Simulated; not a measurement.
# Ga2O3: energy landscapes, part 2 of 4

The task, for Ga2O3: break the symmetry and see whether a relaxation comes back.

DFT LDA, scalar-relativistic, plane waves, PAW. Earlier steps stand in the parts before.

## (5) Relaxation of the disturbed structure

input.yaml reads:

```yaml
crystal:
  lattice:
    - [1.3813981015, -4.5912702281, 0.0]
    - [1.3813981015, 4.5912702281, 0.0]
    - [0.0, 0.0, 7.0518798366]
  atoms:
    - { symbol: Ga, position: [0.2420073934, 0.7513490447, 0.7360795559] }
    - { symbol: Ga, position: [0.7293977672, 0.2444414628, 0.2504094026] }
    - { symbol: Ga, position: [0.0196883065, 0.0278497537, -0.0071400757] }
    - { symbol: Ga, position: [0.013831117, 0.0065869095, 0.510336312] }
    - { symbol: O, position: [0.3721038144, 0.6394317657, 0.4280478352] }
    - { symbol: O, position: [0.62417755, 0.3410076494, 0.5739473602] }
    - { symbol: O, position: [0.6368935779, 0.3568243375, 0.9315932386] }
    - { symbol: O, position: [0.3815794509, 0.6638363531, 0.0779150095] }
    - { symbol: O, position: [0.1025360715, 0.8874900428, 0.2524884424] }
    - { symbol: O, position: [0.8777849511, 0.0811826807, 0.7463229194] }
basis:
  ecutwfc: 420
kpoints:
  mp_grid: { grid: [8, 8, 4] }
hamiltonian:
  xc: lda
scf:
  occupations: { method: gaussian, width: 0.05 }
output:
  forces: true
  stress: true
  eigenvalues: true
relax:
  adjacent_minimum: "off"
  f_tol: 0.01
  max_steps: 80
  cell: { stress_tol: 0.1 }
```

Command:

```console
$ dft run input.yaml --threads 2 --pin off --max-ram 5120MiB --backend cpu --events-out ev --progress --plain --runs-dir out
```

The program printed:

```text
Warning: RAYON_NUM_THREADS=2 ignored (pool sized by the plan → 2); use --threads N
Engine: dft, x86_64-unknown-linux-gnu
Pseudopotentials: kind: paw
Pseudopotential: Ga, paw, valence charge 13, recommended cutoff 420 eV (normal), Ga.paw
Pseudopotential: O, paw, valence charge 6, recommended cutoff 420 eV (normal), O.paw
Functional definition: SPW92
  exchange = slater_x
  correlation = pw_c
Crystal: 10 atoms, lattice volume = 89.451 Å³
Basis set: ecut = 420 eV, 1737 PW (Γ)
Bands: 54, of which v1, the nominal top of the filled ones, is band 44 counted from 1 (43 counted from 0)
Symmetry: 1 space group operations
Space group: P1 (ITA 1), of the structure as read, at distance tolerance 4.5e-5 Å
k-points: 132 of 256 (time reversal used)
Non-local potential: Ga, projectors of the file, l = 0: 2, l = 1: 2, l = 2: 3, l = 3: 1
Non-local potential: O, projectors of the file, l = 0: 2, l = 1: 2, l = 2: 1
PAW form: soft (Blöchl's): semilocal exchange-correlation on the pseudo side does not see the compensation charge
PAW frozen core: Ga, regenerated for the run's functional, and the local potential with it (the file was generated under x = pbe(κ = 0.804, μ = 0.2195149727645171), c = pbe(β = 0.06672455060314922))
PAW frozen core: O, regenerated for the run's functional, and the local potential with it (the file was generated under x = pbe(κ = 0.804, μ = 0.2195149727645171), c = pbe(β = 0.06672455060314922))
PAW one-centre angular grid: Ga, 590 points (default); XC on 64 Gauss nodes
PAW one-centre angular grid: O, 110 points (default); XC on 64 Gauss nodes
Initial density: superposition of atomic densities (neutral atoms: chi_scale 0, normalization atom), corrected by the library's trained network
Initial wavefunctions: pseudopotential atomic-orbital guess
Functional: x = slater, c = lda
SCF iter   1: F=—  HF=-18161.152108 eV  |F-HF|=—  |Δ(HF+E_count)|=         —  Δρ=1.98e-2  dr2=2.81e-1  ethr=1.77e-3  ⟨swp⟩=6.1  Hψ=26126  notcnv=0  defer=87
preconditioner: auto → Resta (q_TF=auto, 2.721 Å⁻¹)  ε∞=5.2  [insulator: Δε(μ)=1.418 eV  Ē_g=17.959 eV  σ=0.050 eV  W_gap=1.00  n_scr=28 (ndim 8)  ℏωp=36.8 eV  f_vac=0.000  D(μ)=0.00/eV (n_scr^D=0)  ε∞_Penn≈5.2]
SCF iter   2: F=—  HF=-18161.080014 eV  |F-HF|=—  |Δ(HF+E_count)|=   7.21e-2  Δρ=7.64e-3  dr2=4.88e-2  ethr=3.19e-4  ⟨swp⟩=3.0  Hψ=13007  notcnv=0  defer=674
SCF iter   3: F=—  HF=-18161.066842 eV  |F-HF|=—  |Δ(HF+E_count)|=   1.32e-2  Δρ=1.96e-3  dr2=1.69e-3  ethr=5.54e-5  ⟨swp⟩=2.0  Hψ=9475  notcnv=0  defer=674
SCF iter   4: F=—  HF=-18161.066215 eV  |F-HF|=—  |Δ(HF+E_count)|=   6.27e-4  Δρ=6.06e-4  dr2=2.79e-4  ethr=1.92e-6  ⟨swp⟩=2.7  Hψ=13152  notcnv=0  defer=674
SCF iter   5: F=—  HF=-18161.066076 eV  |F-HF|=—  |Δ(HF+E_count)|=   1.38e-4  Δρ=1.08e-4  dr2=7.83e-6  ethr=3.17e-7  ⟨swp⟩=2.0  Hψ=11278  notcnv=0  defer=674
SCF iter   6: F=—  HF=-18161.066075 eV  |F-HF|=—  |Δ(HF+E_count)|=   1.45e-6  Δρ=3.01e-5  dr2=6.30e-7  ethr=8.90e-9  ⟨swp⟩=2.0  Hψ=11530  notcnv=0  defer=674
SCF iter   7: F=—  HF=-18161.066074 eV  |F-HF|=—  |Δ(HF+E_count)|=   4.07e-7  Δρ=9.28e-6  dr2=1.16e-7  ethr=1.14e-10  ⟨swp⟩=11.0  Hψ=37670  notcnv=0
SCF iter   8: F=-18161.066074 eV  HF=-18161.066074 eV  |F-HF|=1.52e-8  |Δ(HF+E_count)|=   6.24e-8  Δρ=4.10e-6  dr2=2.31e-8  ethr=1.14e-10  ⟨swp⟩=4.1  Hψ=24728  notcnv=0
SCF 1 converged in 8 iterations: F = -18161.066074 eV  dr2 = 2.31e-8
relax step   1: F+E_penalty+E_count = -18161.06607441 eV  Δ(F+E_penalty+E_count) = +0.000e0 eV  max|allowed force component| = 1.761e0 eV/Å  Δτ_max = 0.0000 Å  P = +2.043 GPa  Ω = 89.451 Å³  (8 SCF iters, dr2 threshold 1.00e-7 eV, accepted)
Crystal: 10 atoms, lattice volume = 89.693 Å³
Basis set: ecut = 420 eV, 1743 PW (Γ)
Initial density: handed on by an earlier stage of this run
Initial wavefunctions: those handed on with the density
iter 1 solved again at ethr=8.00e-5 eV; its pass at ethr=3.10e-3 eV (dr2=7.04e-2 eV) is discarded
SCF iter   1: F=—  HF=-18161.312920 eV  |F-HF|=—  |Δ(HF+E_count)|=         —  Δρ=1.59e-2  dr2=7.05e-2  ethr=8.00e-5  ⟨swp⟩=2.4  Hψ=28602  notcnv=0
preconditioner: auto → Resta (q_TF=auto, 2.720 Å⁻¹)  ε∞=5.2  [insulator: Δε(μ)=1.745 eV  Ē_g=18.008 eV  σ=0.050 eV  W_gap=1.00  n_scr=28 (ndim 8)  ℏωp=36.8 eV  f_vac=0.000  D(μ)=0.00/eV (n_scr^D=0)  ε∞_Penn≈5.2]
SCF iter   2: F=—  HF=-18161.290729 eV  |F-HF|=—  |Δ(HF+E_count)|=   2.22e-2  Δρ=7.86e-3  dr2=1.70e-2  ethr=8.00e-5  ⟨swp⟩=3.0  Hψ=13060  notcnv=0
SCF iter   3: F=—  HF=-18161.286182 eV  |F-HF|=—  |Δ(HF+E_count)|=   4.55e-3  Δρ=1.83e-3  dr2=2.47e-3  ethr=1.93e-5  ⟨swp⟩=2.0  Hψ=13466  notcnv=0
SCF iter   4: F=—  HF=-18161.285842 eV  |F-HF|=—  |Δ(HF+E_count)|=   3.40e-4  Δρ=4.38e-4  dr2=2.60e-4  ethr=2.80e-6  ⟨swp⟩=2.0  Hψ=10987  notcnv=0
SCF iter   5: F=—  HF=-18161.285843 eV  |F-HF|=—  |Δ(HF+E_count)|=   5.67e-7  Δρ=1.61e-4  dr2=2.24e-5  ethr=2.95e-7  ⟨swp⟩=2.8  Hψ=12531  notcnv=0
SCF iter   6: F=—  HF=-18161.285834 eV  |F-HF|=—  |Δ(HF+E_count)|=   8.87e-6  Δρ=6.78e-5  dr2=4.31e-6  ethr=2.55e-8  ⟨swp⟩=2.0  Hψ=12696  notcnv=0
SCF iter   7: F=-18161.285832 eV  HF=-18161.285833 eV  |F-HF|=3.67e-7  |Δ(HF+E_count)|=   1.25e-6  Δρ=2.11e-5  dr2=4.28e-7  ethr=1.14e-9  ⟨swp⟩=6.4  Hψ=31689  notcnv=0
SCF 2 converged in 7 iterations: F = -18161.285832 eV  dr2 = 4.28e-7
relax step   2: F+E_penalty+E_count = -18161.28583250 eV  Δ(F+E_penalty+E_count) = -2.198e-1 eV  max|allowed force component| = 9.358e-1 eV/Å  Δτ_max = 0.0551 Å  P = +0.652 GPa  Ω = 89.693 Å³  energy of the carried Pulay correction = -1.818e-3 eV  (7 SCF iters, dr2 threshold 1.00e-6 eV, accepted)
Crystal: 10 atoms, lattice volume = 90.511 Å³
Basis set: ecut = 420 eV, 1771 PW (Γ)
iter 1 solved again at ethr=7.11e-4 eV; its pass at ethr=3.10e-3 eV (dr2=6.26e-1 eV) is discarded
SCF iter   1: F=—  HF=-18161.645364 eV  |F-HF|=—  |Δ(HF+E_count)|=         —  Δρ=4.65e-2  dr2=6.28e-1  ethr=7.11e-4  ⟨swp⟩=2.1  Hψ=40991  notcnv=0
preconditioner: auto → Resta (q_TF=auto, 2.716 Å⁻¹)  ε∞=5.1  [insulator: Δε(μ)=1.895 eV  Ē_g=18.088 eV  σ=0.050 eV  W_gap=1.00  n_scr=28 (ndim 8)  ℏωp=36.6 eV  f_vac=0.000  D(μ)=0.00/eV (n_scr^D=0)  ε∞_Penn≈5.1]
SCF iter   2: F=—  HF=-18161.455457 eV  |F-HF|=—  |Δ(HF+E_count)|=   1.90e-1  Δρ=2.28e-2  dr2=1.48e-1  ethr=7.11e-4  ⟨swp⟩=3.0  Hψ=14636  notcnv=0
SCF iter   3: F=—  HF=-18161.423750 eV  |F-HF|=—  |Δ(HF+E_count)|=   3.17e-2  Δρ=5.02e-3  dr2=1.63e-2  ethr=1.69e-4  ⟨swp⟩=3.0  Hψ=14803  notcnv=0
SCF iter   4: F=—  HF=-18161.421252 eV  |F-HF|=—  |Δ(HF+E_count)|=   2.50e-3  Δρ=1.36e-3  dr2=1.18e-3  ethr=1.86e-5  ⟨swp⟩=2.0  Hψ=13885  notcnv=0
SCF iter   5: F=—  HF=-18161.421733 eV  |F-HF|=—  |Δ(HF+E_count)|=   4.81e-4  Δρ=6.93e-4  dr2=2.88e-4  ethr=1.34e-6  ⟨swp⟩=2.0  Hψ=12935  notcnv=0
SCF iter   6: F=—  HF=-18161.421629 eV  |F-HF|=—  |Δ(HF+E_count)|=   1.03e-4  Δρ=1.18e-4  dr2=1.02e-5  ethr=3.27e-7  ⟨swp⟩=2.0  Hψ=12780  notcnv=0
SCF iter   7: F=—  HF=-18161.421631 eV  |F-HF|=—  |Δ(HF+E_count)|=   1.21e-6  Δρ=7.04e-5  dr2=3.24e-6  ethr=1.16e-8  ⟨swp⟩=2.0  Hψ=12663  notcnv=0
SCF iter   8: F=-18161.421630 eV  HF=-18161.421630 eV  |F-HF|=4.63e-8  |Δ(HF+E_count)|=   6.65e-7  Δρ=1.30e-5  dr2=1.30e-7  ethr=1.14e-9  ⟨swp⟩=4.7  Hψ=35775  notcnv=0
SCF 3 converged in 8 iterations: F = -18161.421630 eV  dr2 = 1.30e-7
relax step   3: F+E_penalty+E_count = -18161.42162997 eV  Δ(F+E_penalty+E_count) = -1.358e-1 eV  max|allowed force component| = 9.199e-1 eV/Å  Δτ_max = 0.1793 Å  P = +1.145 GPa  Ω = 90.511 Å³  energy of the carried Pulay correction = -7.920e-3 eV  (8 SCF iters, dr2 threshold 1.00e-6 eV, accepted)
[... from here on, the SCF cycles and remarks between the steps are left out ...]
relax step   4: F+E_penalty+E_count = -18161.83045804 eV  Δ(F+E_penalty+E_count) = -4.088e-1 eV  max|allowed force component| = 1.029e0 eV/Å  Δτ_max = 0.2000 Å  P = +1.625 GPa  Ω = 92.694 Å³  energy of the carried Pulay correction = -2.395e-2 eV  (8 SCF iters, dr2 threshold 1.00e-6 eV, accepted)
relax step   5: F+E_penalty+E_count = -18162.34451540 eV  Δ(F+E_penalty+E_count) = -5.141e-1 eV  max|allowed force component| = 1.141e0 eV/Å  Δτ_max = 0.2000 Å  P = +1.560 GPa  Ω = 95.699 Å³  energy of the carried Pulay correction = -4.540e-2 eV  (8 SCF iters, dr2 threshold 1.00e-6 eV, accepted)
relax step   6: F+E_penalty+E_count = -18162.80392947 eV  Δ(F+E_penalty+E_count) = -4.594e-1 eV  max|allowed force component| = 4.103e-1 eV/Å  Δτ_max = 0.2000 Å  P = +0.148 GPa  Ω = 97.419 Å³  energy of the carried Pulay correction = -5.737e-2 eV  (8 SCF iters, dr2 threshold 1.00e-6 eV, accepted)
relax step   7: F+E_penalty+E_count = -18162.88218196 eV  Δ(F+E_penalty+E_count) = -7.825e-2 eV  max|allowed force component| = 4.813e-2 eV/Å  Δτ_max = 0.1173 Å  P = -0.747 GPa  Ω = 98.622 Å³  energy of the carried Pulay correction = -6.561e-2 eV  (7 SCF iters, dr2 threshold 1.00e-6 eV, accepted)
relax step   8: F+E_penalty+E_count = -18162.88583182 eV  Δ(F+E_penalty+E_count) = -3.650e-3 eV  max|allowed force component| = 1.486e-2 eV/Å  Δτ_max = 0.0128 Å  P = +0.201 GPa  Ω = 98.275 Å³  energy of the carried Pulay correction = -6.324e-2 eV  (6 SCF iters, dr2 threshold 1.00e-6 eV, accepted)
relax step   9: F+E_penalty+E_count = -18162.88549723 eV  Δ(F+E_penalty+E_count) = +3.346e-4 eV  max|allowed force component| = 1.206e-3 eV/Å  Δτ_max = 0.0024 Å  P = -0.011 GPa  Ω = 98.335 Å³  energy of the carried Pulay correction = -6.365e-2 eV  (4 SCF iters, dr2 threshold 2.63e-7 eV, accepted)
relax step  10: F+E_penalty+E_count = -18163.25080687 eV  Δ(F+E_penalty+E_count) = -3.653e-1 eV  max|allowed force component| = 2.673e-2 eV/Å  Δτ_max = 0.0000 Å  P = +4.076 GPa  Ω = 98.335 Å³  stress off target by 9.23e0 GPa  SCF on the basis re-selected at this cell (its energy is not comparable with the rows above)  (8 SCF iters)
relax step  11: F+E_penalty+E_count = -18163.33259656 eV  Δ(F+E_penalty+E_count) = -8.179e-2 eV  max|allowed force component| = 1.478e-2 eV/Å  Δτ_max = 0.0261 Å  P = +0.935 GPa  Ω = 99.956 Å³  energy of the carried Pulay correction = -1.023e-2 eV  (6 SCF iters, dr2 threshold 1.00e-6 eV, accepted)
relax step  12: F+E_penalty+E_count = -18163.33748995 eV  Δ(F+E_penalty+E_count) = -4.893e-3 eV  max|allowed force component| = 9.504e-3 eV/Å  Δτ_max = 0.0091 Å  P = -0.009 GPa  Ω = 100.375 Å³  energy of the carried Pulay correction = -1.273e-2 eV  (6 SCF iters, dr2 threshold 1.00e-6 eV, accepted)
relax step  13: F+E_penalty+E_count = -18163.33743430 eV  Δ(F+E_penalty+E_count) = +5.565e-5 eV  max|allowed force component| = 2.371e-3 eV/Å  Δτ_max = 0.0014 Å  P = -0.007 GPa  Ω = 100.387 Å³  energy of the carried Pulay correction = -1.283e-2 eV  (5 SCF iters, dr2 threshold 4.09e-8 eV, accepted)
relax step  14: F+E_penalty+E_count = -18163.35791055 eV  Δ(F+E_penalty+E_count) = -2.048e-2 eV  max|allowed force component| = 6.053e-3 eV/Å  Δτ_max = 0.0000 Å  P = +0.291 GPa  Ω = 100.387 Å³  stress off target by 7.60e-1 GPa  SCF on the basis re-selected at this cell (its energy is not comparable with the rows above)  (6 SCF iters)
relax step  15: F+E_penalty+E_count = -18163.35769143 eV  Δ(F+E_penalty+E_count) = +2.191e-4 eV  max|allowed force component| = 1.064e-3 eV/Å  Δτ_max = 0.0028 Å  P = +0.021 GPa  Ω = 100.532 Å³  energy of the carried Pulay correction = -9.528e-4 eV  (4 SCF iters, dr2 threshold 1.00e-6 eV, accepted)
iter 1 solved again at ethr=3.27e-8 eV; its pass at ethr=3.10e-3 eV (dr2=2.88e-5 eV) is discarded
SCF iter   1: F=—  HF=-18163.358750 eV  |F-HF|=—  |Δ(HF+E_count)|=         —  Δρ=1.51e-4  dr2=1.02e-6  ethr=3.27e-8  ⟨swp⟩=3.0  Hψ=45447  notcnv=0
preconditioner: auto → Resta (q_TF=auto, 2.668 Å⁻¹)  ε∞=4.8  [insulator: Δε(μ)=2.089 eV  Ē_g=17.715 eV  σ=0.050 eV  W_gap=1.00  n_scr=34 (ndim 8)  ℏωp=34.7 eV  f_vac=0.018  D(μ)=0.00/eV (n_scr^D=0)  ε∞_Penn≈4.8]
SCF iter   2: F=—  HF=-18163.358762 eV  |F-HF|=—  |Δ(HF+E_count)|=   1.26e-5  Δρ=7.67e-5  dr2=3.29e-7  ethr=1.16e-9  ⟨swp⟩=1.3  Hψ=7241  notcnv=0
SCF iter   3: F=—  HF=-18163.358766 eV  |F-HF|=—  |Δ(HF+E_count)|=   3.91e-6  Δρ=7.22e-6  dr2=3.20e-8  ethr=3.73e-10  ⟨swp⟩=2.2  Hψ=12957  notcnv=0
SCF iter   4: F=—  HF=-18163.358766 eV  |F-HF|=—  |Δ(HF+E_count)|=   1.65e-8  Δρ=3.62e-6  dr2=3.06e-9  ethr=3.63e-11  ⟨swp⟩=2.0  Hψ=12476  notcnv=0
SCF iter   5: F=—  HF=-18163.358766 eV  |F-HF|=—  |Δ(HF+E_count)|=   7.42e-9  Δρ=1.08e-6  dr2=7.20e-10  ethr=3.48e-12  ⟨swp⟩=2.0  Hψ=11803  notcnv=0
SCF iter   6: F=-18163.358766 eV  HF=-18163.358766 eV  |F-HF|=1.82e-11  |Δ(HF+E_count)|=  1.42e-10  Δρ=1.89e-7  dr2=1.54e-11  ethr=1.00e-12  ⟨swp⟩=4.3  Hψ=25520  notcnv=0
SCF 16 converged in 6 iterations: F = -18163.358766 eV  dr2 = 1.54e-11
relax step  16: F+E_penalty+E_count = -18163.35876606 eV  Δ(F+E_penalty+E_count) = -1.075e-3 eV  max|allowed force component| = 1.126e-3 eV/Å  Δτ_max = 0.0000 Å  P = +0.027 GPa  Ω = 100.532 Å³  stress off target by 7.94e-2 GPa  SCF on the basis re-selected at this cell (its energy is not comparable with the rows above)  (6 SCF iters)
basis re-selected at this cell: Δ(F+E_penalty+E_count) = -1.075e-3 eV, ΔP = +0.005 GPa vs the last step (what re-selecting the basis moved, of the pressure what is left beyond the Pulay correction that the steps carried, after the strain that the cell walked since its last selection, with what the two solves' SCF thresholds leave and, on support functions, any second-order correction that the steps lacked; it is no measure of the basis error at this ecutwfc). This SCF's stress stands 7.94e-2 GPa from its target on what of the cell is left free (relax.cell.stress_tol is 1.00e-1 GPa) and its largest allowed force component is 1.13e-3 eV/Å (relax.f_tol is 1.00e-2 eV/Å): within both
SCF converged after 6 iterations
Free energy (F): -18163.358766 eV
Harris-Foulkes:  -18163.358766 eV  (|F-HF|=1.82e-11)
Internal energy: -18163.358766 eV  (E = F + TS)
E sigma→0 (E₀):  -18163.358766 eV
Fermi energy:    9.781335 eV
--- Per-component energies (eV) ---
  E_band       = -74.580682
  E_kinetic    = 1518.611043
  E_local      = -8801.341633  (includes V_loc(G=0)·N_el)
  E_nonlocal   = 2039.984203
  E_hartree    = 3948.382497
  E_xc         = -705.457822
  E_vxc        = -789.112177  (∫ρ·V_xc dr)
  E_paw        = -8571.825042  (= ΣΔE_a)
  E_vpaw       = -1939.501899  (= ΣTr[D̂ρ^β])
  E_aug_tail   = 0.014589  (compensation charges beyond the density's cutoff)
  E_ewald      = -7599.222050
  E_core_change = 7.495449  (= ΣΔE_core)
  E_smearing   = -0.000000  (= −TS)
  E_closure    = 0.000000  (closes the sum)
  Σ components = -18163.358766   (vs F -18163.358766, Δ=0.00e0)
--- Forces (eV/Å), atoms counted from 1 ---
  atom   1  Ga     0.00018791    -0.00083378    -0.00019831
  atom   2  Ga    -0.00014493     0.00081712    -0.00038069
  atom   3  Ga     0.00004937     0.00023365     0.00043338
  atom   4  Ga     0.00004458     0.00000243     0.00024246
  atom   5  O     -0.00032733    -0.00040937     0.00112605
  atom   6  O      0.00028328     0.00011258    -0.00077541
  atom   7  O     -0.00003266     0.00033035     0.00091176
  atom   8  O      0.00000665    -0.00011868    -0.00073189
  atom   9  O      0.00009038    -0.00076158    -0.00028111
  atom  10  O     -0.00015725     0.00062730    -0.00034646
  max |Σ_I F_I| component: 2.31e-7 eV/Å
--- Stress (GPa, compression-positive) ---
        0.014988      -0.046963      -0.000339
       -0.046962       0.045207       0.000238
       -0.000339       0.000238       0.020243
  P = ⅓ Tr σ = 0.0268 GPa (0.268 kbar)
--- Band table (eV; the first three rows and the last of 132) ---
  k-point 0: bands = ["-10.5133", "-9.5798", "-9.4523", "-8.9613", "-8.2576", "-8.0069", "-4.6606", "-4.6551", "-4.5929", "-4.5474", "-4.4494", "-4.3845", "-4.3494", "-4.3109", "-4.2794", "-4.2513", "-4.2245", "-4.2011", "-4.1418", "-4.1189", "-4.1058", "-4.0409", "-4.0301", "-3.9094", "-3.8618", "-3.3631", "1.2029", "3.1020", "3.3024", "3.6688", "4.8780", "5.2027", "5.3057", "5.3682", "6.3589", "6.4141", "7.0346", "7.2904", "7.4013", "8.0050", "8.0587", "8.1903", "8.2328", "8.6424", "10.8253", "14.1317", "14.8908", "15.6967", "15.7697", "18.4045", "18.7163", "18.7679", "18.7931", "18.8996"]
  k-point 1: bands = ["-10.4317", "-9.8728", "-9.2344", "-8.9876", "-8.2073", "-8.0313", "-4.6522", "-4.6353", "-4.5869", "-4.5549", "-4.4408", "-4.3700", "-4.3440", "-4.3183", "-4.2726", "-4.2618", "-4.2553", "-4.2539", "-4.1210", "-4.1171", "-4.0548", "-4.0396", "-4.0320", "-3.9163", "-3.8303", "-3.4299", "1.3155", "2.3267", "3.6531", "4.1178", "4.4366", "5.3900", "5.7395", "5.8983", "5.9816", "6.4845", "6.7678", "7.2332", "7.5483", "7.8088", "8.0377", "8.0924", "8.1999", "8.2664", "11.4069", "13.5086", "15.3170", "15.7903", "16.0065", "17.8478", "18.3928", "18.6641", "18.8145", "19.2254"]
  k-point 2: bands = ["-10.2019", "-10.2018", "-9.0715", "-9.0715", "-8.1062", "-8.1061", "-4.6334", "-4.6334", "-4.5717", "-4.5717", "-4.3657", "-4.3657", "-4.3317", "-4.3317", "-4.3146", "-4.3146", "-4.2616", "-4.2616", "-4.1157", "-4.1156", "-4.0361", "-4.0361", "-3.9979", "-3.9979", "-3.6198", "-3.6198", "1.6854", "1.6854", "3.8129", "3.8129", "5.3644", "5.3645", "5.6288", "5.6288", "6.4894", "6.4894", "7.0594", "7.0594", "7.2653", "7.2653", "8.0823", "8.0823", "8.1184", "8.1185", "12.4708", "12.4708", "15.7139", "15.7139", "16.7990", "16.7990", "18.4602", "18.4603", "19.0507", "19.0509"]
  k-point 131: bands = ["-9.7995", "-9.7995", "-9.2877", "-9.2876", "-8.4205", "-8.4204", "-4.5708", "-4.5708", "-4.5657", "-4.5657", "-4.4613", "-4.4612", "-4.3747", "-4.3746", "-4.2343", "-4.2343", "-4.2326", "-4.2326", "-4.1538", "-4.1537", "-4.0961", "-4.0960", "-4.0337", "-4.0337", "-3.5838", "-3.5838", "1.9894", "1.9894", "4.0731", "4.0731", "4.9196", "4.9197", "6.2361", "6.2361", "6.5001", "6.5001", "6.7795", "6.7795", "7.1399", "7.1400", "7.9772", "7.9773", "8.1461", "8.1462", "13.7435", "13.7435", "14.5005", "14.5006", "15.7289", "15.7290", "19.0976", "19.0978", "19.8255", "19.8255"]
--- Relaxed structure (13 steps of the walk, 13 accepted, 3 SCFs on fresh bases) ---
  F+E_penalty+E_count = -18163.35876606 eV   max|allowed force component| = 1.126e-3 eV/Å   (the final SCF, on the basis selected at the relaxed cell)
  cell:  # Å, volume = 100.5323 Å³
    - [2.2105957398282556, -5.027883582527138, 4.162768869224804e-5]
    - [0.7103990921851508, 4.576512023465484, -1.9681803124935896e-5]
    - [5.601562205725221e-5, -4.708361168677168e-5, 7.344222080692504]
  atoms:
    - { symbol: Ga, position: [0.4998490639201801, 0.9831204967463952, 0.7499977214516605] }
    - { symbol: Ga, position: [0.5001504440407073, 0.016879164221295744, 0.2500025669807674] }
    - { symbol: Ga, position: [2.3348131417042306e-6, 6.355015637016369e-6, -1.2786327823459917e-5] }
    - { symbol: Ga, position: [-3.115199259770219e-6, -9.149401439991131e-6, 0.4999881625571988] }
    - { symbol: O, position: [0.49987891436313264, 0.7410500597064008, 0.4311490317837701] }
    - { symbol: O, position: [0.5001161612447308, 0.25895525592950935, 0.5688555677262414] }
    - { symbol: O, position: [0.5001456736163401, 0.2589742790407891, 0.9311483824906438] }
    - { symbol: O, position: [0.49986001076049075, 0.7410209199201929, 0.06885658255835568] }
    - { symbol: O, position: [-7.72579390473192e-5, 0.7591489762919561, 0.2500078048579784] }
    - { symbol: O, position: [1.0000777702795833, 0.24085364242926335, 0.7500069660212066] }
```

It took 10 min on 2 threads of Intel Xeon at 2.70GHz, shared host; peak memory 0.82 GiB.

Step by step:

| step | E - E(step 1) (eV/cell) | largest force component (eV/Å) | pressure (GPa) | volume (Å³) |
| --- | --- | --- | --- | --- |
| 1 | 0.0000 | 1.7613 | 2.04 | 89.45 |
| 2 | -0.2198 | 0.9358 | 0.65 | 89.69 |
| 3 | -0.3556 | 0.9199 | 1.14 | 90.51 |
| 4 | -0.7644 | 1.0290 | 1.62 | 92.69 |
| 5 | -1.2784 | 1.1406 | 1.56 | 95.70 |
| 6 | -1.7379 | 0.4103 | 0.15 | 97.42 |
| 7 | -1.8161 | 0.0481 | -0.75 | 98.62 |
| 8 | -1.8198 | 0.0149 | 0.20 | 98.28 |
| 9 | -1.8194 | 0.0012 | -0.01 | 98.33 |
| 10 | -2.1847 | 0.0267 | 4.08 | 98.33 |
| 11 | -2.2665 | 0.0148 | 0.94 | 99.96 |
| 12 | -2.2714 | 0.0095 | -0.01 | 100.38 |
| 13 | -2.2714 | 0.0024 | -0.01 | 100.39 |
| 14 | -2.2918 | 0.0061 | 0.29 | 100.39 |
| 15 | -2.2916 | 0.0011 | 0.02 | 100.53 |
| 16 | -2.2927 | 0.0011 | 0.03 | 100.53 |

Step 1 is the start. Steps 10, 14, 16 each repeat the geometry before them on a plane-wave basis chosen anew, so the energy can jump there without any move.

|  | before | after | change |
| --- | --- | --- | --- |
| a (Å) | 4.795 | 5.492 | +14.6 % |
| b (Å) | 4.795 | 4.631 | -3.4 % |
| c (Å) | 7.052 | 7.344 | +4.1 % |
| γ (°) | 146.51 | 147.44 | +0.6 % |
| volume (Å³/atom) | 8.95 | 10.05 | +12.4 % |
| shortest distance (Å) | 1.839 | 1.844 | +0.2 % |
| space group (0.01 Å) | P1 | Pmma | changed |

(Part 2 of 4 ends here.)
